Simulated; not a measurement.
# ScAl: tests of the settings, part 2 of 2

Aim, for ScAl: relax the cell with several choices of k mesh.

DFT r2SCAN, scalar-relativistic, plane waves, PAW.

### Step 4. Relaxation, k mesh: 2×2×2

input.yaml

```yaml
crystal:
  lattice:
    - [3.37034897, 0.0, 0.0]
    - [0.0, 3.37034897, 0.0]
    - [0.0, 0.0, 3.37034897]
  atoms:
    - { symbol: Sc, position: [0.5, 0.5, 0.5] }
    - { symbol: Al, position: [0.0, 0.0, 0.0] }
basis:
  ecutwfc: 500
kpoints:
  mp_grid: { grid: [2, 2, 2] }
hamiltonian:
  xc: r2scan
scf:
  occupations: { method: gaussian, width: 0.1 }
output:
  forces: true
  stress: true
  eigenvalues: true
relax:
  adjacent_minimum: "off"
  f_tol: 0.01
  max_steps: 60
  cell: { stress_tol: 0.05 }
```

On the command line:

```console
> dft run input.yaml --threads 1 --pin off --max-ram 2560MiB --backend cpu --events-out ev --progress --plain --runs-dir out
```

Log (excerpt; [...] marks lines left out):

```text
Warning: RAYON_NUM_THREADS=1 ignored (pool sized by the plan → 1); use --threads N
[...]
Pseudopotentials: kind: paw
Pseudopotential: Sc, paw, valence charge 11, recommended cutoff 500 eV (meta_gga), Sc.paw
Pseudopotential: Al, paw, valence charge 3, recommended cutoff 500 eV (meta_gga), Al.paw
Functional definition: r2SCAN
[...]
Crystal: 2 atoms, lattice volume = 38.285 Å³
Basis set: ecut = 500 eV, 949 PW (Γ), exchange–correlation on 100×100×100 points (64 copies of the dense FFT grid, shifted against one another)
Bands: 11, of which v1, the nominal top of the filled ones, is band 7 counted from 1 (6 counted from 0)
Symmetry: 48 space group operations
Space group: Pm-3m (ITA 221), of the structure as read, at distance tolerance 3.4e-5 Å
k-points: 4 of 8
[...]
  atom   2  Al     0.00000000     0.00000000     0.00000000
[...]
--- Stress (GPa, compression-positive) ---
       -0.006470       0.000000      -0.000000
        0.000000      -0.006470       0.000000
       -0.000000       0.000000      -0.006470
  P = ⅓ Tr σ = -0.0065 GPa (-0.065 kbar)
--- Band table (eV) ---
  k-point 0: bands = ["-41.9816", "-19.5527", "-19.5527", "-19.5527", "0.6801", "8.9600", "8.9600", "12.6956", "12.6956", "12.6956", "13.6242"]
[...]
--- Relaxed structure (3 steps of the walk, 3 accepted, 1 SCFs on fresh bases) ---
  F+E_penalty+E_count = -2682.48826961 eV   max|allowed force component| = 4.207e-30 eV/Å   (the final SCF, on the basis selected at the relaxed cell)
  cell:  # Å, volume = 38.0848 Å³
    - [3.3644738283325033, -1.9660534848953036e-34, 1.1234591342258874e-34]
    - [-2.929018457088921e-34, 3.3644738283325033, 0.0]
    - [1.4444474582904269e-34, 0.0, 3.3644738283325033]
  atoms:
    - { symbol: Sc, position: [0.49999999999999994, 0.49999999999999994, 0.49999999999999994] }
    - { symbol: Al, position: [-5.952431253323713e-37, 1.488107783533898e-37, -8.315450280062939e-46] }
```

Wall time 9.9 s (1 thread of Intel Xeon at 2.50GHz (Skylake/Cascade Lake), shared host); peak memory 0.37 GiB.

Step by step:

| step | E - E(step 1) (eV/cell) | largest force component (eV/Å) | pressure (GPa) | volume (Å³) |
| --- | --- | --- | --- | --- |
| 1 | 0.0000 | 0.0000 | -0.48 | 38.28 |
| 2 | -0.0002 | 0.0000 | 0.49 | 37.89 |
| 3 | -0.0004 | 0.0000 | -0.01 | 38.08 |
| 4 | -0.0004 | 0.0000 | -0.01 | 38.08 |

Step 1 is the start. Step 4 repeats the geometry before it on a plane-wave basis chosen anew for that cell, so its energy need not be comparable with the rows above.

|  | before | after | change |
| --- | --- | --- | --- |
| a (Å) | 3.370 | 3.364 | -0.2 % |
| b (Å) | 3.370 | 3.364 | -0.2 % |
| c (Å) | 3.370 | 3.364 | -0.2 % |
| volume (Å³/atom) | 19.14 | 19.04 | -0.5 % |
| shortest distance (Å) | 2.919 | 2.914 | -0.2 % |
| space group (0.01 Å) | Pm-3m | Pm-3m | same |

The run keeps the 48 symmetry operations of the start, so it could not have lowered the symmetry.

Read-out: -1341.2441 eV/atom at zero smearing, volume 19.04 Å³/atom and no gap on the mesh.

### Step 5. Relaxation, k mesh: 4×4×4

input.yaml, as its differences from that of step 4:

```diff
@@ -11,3 +11,3 @@
 kpoints:
-  mp_grid: { grid: [2, 2, 2] }
+  mp_grid: { grid: [4, 4, 4] }
 hamiltonian:
```

On the command line:

```console
> dft run input.yaml --threads 1 --pin off --max-ram 2560MiB --backend cpu --events-out ev --progress --plain --runs-dir out
```

Log (excerpt; [...] marks lines left out):

```text
Warning: RAYON_NUM_THREADS=1 ignored (pool sized by the plan → 1); use --threads N
[...]
[... 4 set-up lines as earlier in the session ...]
[...]
Crystal: 2 atoms, lattice volume = 38.285 Å³
Basis set: ecut = 500 eV, 949 PW (Γ), exchange–correlation on 100×100×100 points (64 copies of the dense FFT grid, shifted against one another)
Bands: 11, of which v1, the nominal top of the filled ones, is band 7 counted from 1 (6 counted from 0)
[... 2 set-up lines as earlier in the session ...]
k-points: 10 of 64
[...]
  atom   2  Al    -0.00000000     0.00000000     0.00000000
[...]
--- Stress (GPa, compression-positive) ---
        0.002071      -0.000000      -0.000000
       -0.000000       0.002071      -0.000000
       -0.000000      -0.000000       0.002071
  P = ⅓ Tr σ = 0.0021 GPa (0.021 kbar)
--- Band table (eV; the first three rows and the last of 10) ---
  k-point 0: bands = ["-42.0850", "-19.6730", "-19.6730", "-19.6730", "0.6722", "8.9472", "8.9472", "12.5102", "12.5102", "12.5102", "13.5381"]
[...]
--- Relaxed structure (3 steps of the walk, 3 accepted, 1 SCFs on fresh bases) ---
  F+E_penalty+E_count = -2682.00200968 eV   max|allowed force component| = 2.650e-30 eV/Å   (the final SCF, on the basis selected at the relaxed cell)
  cell:  # Å, volume = 38.4273 Å³
    - [3.3745310373849966, -2.4174433156110615e-34, -3.209883240645393e-35]
    - [-2.4174433156110615e-34, 3.3745310373849966, 0.0]
    - [-4.81482486096809e-35, 0.0, 3.3745310373849966]
  atoms:
    - { symbol: Sc, position: [0.5, 0.5, 0.5] }
    - { symbol: Al, position: [8.631025192711064e-36, -7.440538960546031e-38, 4.330963687532781e-48] }
```

Wall time 12 s (1 thread of Intel Xeon at 2.50GHz (Skylake/Cascade Lake), shared host); peak memory 0.38 GiB.

Step by step:

| step | energy from step 1 (eV/cell) | largest force component (eV/Å) | pressure (GPa) | volume (Å³) |
| --- | --- | --- | --- | --- |
| 1 | 0.0000 | 0.0000 | 0.27 | 38.28 |
| 2 | 0.0000 | 0.0000 | -0.15 | 38.51 |
| 3 | -0.0001 | 0.0000 | 0.00 | 38.43 |
| 4 | -0.0001 | 0.0000 | 0.00 | 38.43 |

Step 1 is the start. Step 4 repeats the geometry before it on a plane-wave basis chosen anew for that cell, so its energy need not be comparable with the rows above.

|  | before | after | change |
| --- | --- | --- | --- |
| a (Å) | 3.370 | 3.375 | +0.1 % |
| b (Å) | 3.370 | 3.375 | +0.1 % |
| c (Å) | 3.370 | 3.375 | +0.1 % |
| volume (Å³/atom) | 19.14 | 19.21 | +0.4 % |
| shortest distance (Å) | 2.919 | 2.922 | +0.1 % |
| space group (0.01 Å) | Pm-3m | Pm-3m | same |

The run keeps the 48 symmetry operations of the start, so it could not have lowered the symmetry.

This run gives -1341.0001 eV/atom at zero smearing, volume 19.21 Å³/atom and no gap on the mesh.

### Step 6. Relaxation, k mesh: 6×6×6

input.yaml, as its differences from that of step 5:

```diff
@@ -11,3 +11,3 @@
 kpoints:
-  mp_grid: { grid: [4, 4, 4] }
+  mp_grid: { grid: [6, 6, 6] }
 hamiltonian:
```

On the command line:

```console
> dft run input.yaml --threads 1 --pin off --max-ram 2560MiB --backend cpu --events-out ev --progress --plain --runs-dir out
```

Log (excerpt; [...] marks lines left out):

```text
Warning: RAYON_NUM_THREADS=1 ignored (pool sized by the plan → 1); use --threads N
[...]
[... 4 set-up lines as earlier in the session ...]
[...]
Crystal: 2 atoms, lattice volume = 38.285 Å³
Basis set: ecut = 500 eV, 949 PW (Γ), exchange–correlation on 100×100×100 points (64 copies of the dense FFT grid, shifted against one another)
Bands: 11, of which v1, the nominal top of the filled ones, is band 7 counted from 1 (6 counted from 0)
[... 2 set-up lines as earlier in the session ...]
k-points: 20 of 216
[...]
  atom   2  Al    -0.00000000     0.00000000     0.00000000
[...]
--- Stress (GPa, compression-positive) ---
        0.000074      -0.000000       0.000000
       -0.000000       0.000074      -0.000000
        0.000000      -0.000000       0.000074
  P = ⅓ Tr σ = 0.0001 GPa (0.001 kbar)
--- Band table (eV; the first three rows and the last of 20) ---
  k-point 0: bands = ["-41.9427", "-19.5351", "-19.5351", "-19.5351", "0.6734", "8.9967", "8.9967", "12.6366", "12.6366", "12.6366", "13.5646"]
[...]
--- Relaxed structure (3 steps of the walk, 3 accepted, 1 SCFs on fresh bases) ---
  F+E_penalty+E_count = -2681.96014655 eV   max|allowed force component| = 5.806e-30 eV/Å   (the final SCF, on the basis selected at the relaxed cell)
  cell:  # Å, volume = 38.3252 Å³
    - [3.3715388637767676, 3.2098832406453924e-35, -3.209883240645393e-35]
    - [0.0, 3.3715388637767676, 0.0]
    - [-3.209883240645393e-35, 0.0, 3.3715388637767676]
  atoms:
    - { symbol: Sc, position: [0.5, 0.5, 0.5] }
    - { symbol: Al, position: [3.5714587004384365e-36, 1.116080843859943e-37, 1.4881077918493486e-37] }
```

It took 17 s on 1 thread of Intel Xeon at 2.50GHz (Skylake/Cascade Lake), shared host; peak memory 0.39 GiB.

Relaxation path:

```
step  E - E(step 1) (eV/cell)  largest force component (eV/Å)  pressure (GPa)  volume (Å³)
   1                   0.0000                          0.0000            0.09        38.28
   2                   0.0000                          0.0000           -0.07        38.36
   3                   0.0000                          0.0000            0.00        38.33
   4                   0.0000                          0.0000            0.00        38.33
```

Step 1 is the start. Step 4 repeats the geometry before it on a plane-wave basis chosen anew for that cell, so its energy need not be comparable with the rows above.

|  | before | after | change |
| --- | --- | --- | --- |
| a (Å) | 3.370 | 3.372 | 0.0 % |
| b (Å) | 3.370 | 3.372 | 0.0 % |
| c (Å) | 3.370 | 3.372 | 0.0 % |
| volume (Å³/atom) | 19.14 | 19.16 | +0.1 % |
| shortest distance (Å) | 2.919 | 2.920 | 0.0 % |
| space group (0.01 Å) | Pm-3m | Pm-3m | same |

The run keeps the 48 symmetry operations of the start, so it could not have lowered the symmetry.

Read-out: -1340.9784 eV/atom at zero smearing, volume 19.16 Å³/atom and no gap on the mesh.

### Step 7. Relaxation, k mesh: 8×8×8

input.yaml, as its differences from that of step 6:

```diff
@@ -11,3 +11,3 @@
 kpoints:
-  mp_grid: { grid: [6, 6, 6] }
+  mp_grid: { grid: [8, 8, 8] }
 hamiltonian:
```

On the command line:

```console
> dft run input.yaml --threads 1 --pin off --max-ram 2560MiB --backend cpu --events-out ev --progress --plain --runs-dir out
```

Log (excerpt; [...] marks lines left out):

```text
Warning: RAYON_NUM_THREADS=1 ignored (pool sized by the plan → 1); use --threads N
[...]
[... 4 set-up lines as earlier in the session ...]
[...]
Crystal: 2 atoms, lattice volume = 38.285 Å³
Basis set: ecut = 500 eV, 949 PW (Γ), exchange–correlation on 100×100×100 points (64 copies of the dense FFT grid, shifted against one another)
Bands: 11, of which v1, the nominal top of the filled ones, is band 7 counted from 1 (6 counted from 0)
[... 2 set-up lines as earlier in the session ...]
k-points: 35 of 512
[...]
Fermi energy:    9.719204 eV
[...]
--- Forces (eV/Å), atoms counted from 1 ---
  atom   1  Sc     0.00000000     0.00000000    -0.00000000
  atom   2  Al    -0.00000000     0.00000000    -0.00000000
[...]
--- Stress (GPa, compression-positive) ---
       -0.009196       0.000000       0.000000
        0.000000      -0.009196       0.000000
       -0.000000       0.000000      -0.009196
  P = ⅓ Tr σ = -0.0092 GPa (-0.092 kbar)
--- Band table (eV; the first three rows and the last of 35) ---
  k-point 0: bands = ["-41.9180", "-19.5105", "-19.5105", "-19.5105", "0.6786", "9.0061", "9.0061", "12.6627", "12.6627", "12.6627", "13.5790"]
[...]
--- Relaxed structure (1 steps of the walk, 1 accepted, 1 SCFs on fresh bases) ---
  F+E_penalty+E_count = -2681.96337345 eV   max|allowed force component| = 8.472e-30 eV/Å   (the final SCF, on the basis selected at the relaxed cell)
  cell:  # Å, volume = 38.2846 Å³
    - [3.37034897, 0.0, 0.0]
    - [0.0, 3.37034897, 0.0]
    - [0.0, 0.0, 3.37034897]
  atoms:
    - { symbol: Sc, position: [0.5, 0.5, 0.5] }
    - { symbol: Al, position: [0.0, 0.0, 0.0] }
```

Run time: 13 s. Hardware: 1 thread of Intel Xeon at 2.50GHz (Skylake/Cascade Lake), shared host; peak memory 0.4 GiB.

The steps of the relaxation:

```
step  energy from step 1 (eV/cell)  largest force component (eV/Å)  pressure (GPa)  volume (Å³)
   1                        0.0000                          0.0000           -0.01        38.28
   2                        0.0000                          0.0000           -0.01        38.28
```

Step 1 is the start. Step 2 repeats the geometry before it on a plane-wave basis chosen anew for that cell, so its energy need not be comparable with the rows above.

|  | before | after | change |
| --- | --- | --- | --- |
| a (Å) | 3.370 | 3.370 | 0.0 % |
| b (Å) | 3.370 | 3.370 | 0.0 % |
| c (Å) | 3.370 | 3.370 | 0.0 % |
| volume (Å³/atom) | 19.14 | 19.14 | 0.0 % |
| shortest distance (Å) | 2.919 | 2.919 | 0.0 % |
| space group (0.01 Å) | Pm-3m | Pm-3m | same |

Forces and stress were held to the start's 48 operations: a distortion of lower symmetry was not tested.

Result: -1340.9802 eV/atom at zero smearing, volume 19.14 Å³/atom and no gap on the mesh.

### Step 8. Summary: the k mesh of a full relaxation

Each run relaxed cell and atoms to zero pressure from the same start. Lengths are those of the conventional cell, space group Pm-3m.

| k mesh | a (Å) | volume (Å³/atom) | volume against 12×12×12 | gap on the mesh (eV) | CPU time |
| --- | --- | --- | --- | --- | --- |
| 1×1×1 | 2.955 | 12.90 | -32.6 % | 7.19 | 13 s |
| 2×2×2 | 3.364 | 19.04 | -0.4 % | metal | 9.7 s |
| 4×4×4 | 3.375 | 19.21 | +0.5 % | metal | 12 s |
| 6×6×6 | 3.372 | 19.16 | +0.2 % | metal | 16 s |
| 8×8×8 | 3.370 | 19.14 | +0.1 % | metal | 13 s |
| 12×12×12 | 3.369 | 19.12 | +0.0 % | metal | 38 s |

CPU times come from a shared host, so they are rough.

### Step 9. Outcome

This closing draws on all 2 parts.

| quantity | value |
| --- | --- |
| relaxed volume by k mesh (Å³/atom) | 1×1×1: 12.90; 2×2×2: 19.04; 4×4×4: 19.21; 6×6×6: 19.16; 8×8×8: 19.14; 12×12×12: 19.12 |

From 2×2×2 on the volume holds to 0.5 %, at 0.26 of the time of the best run.
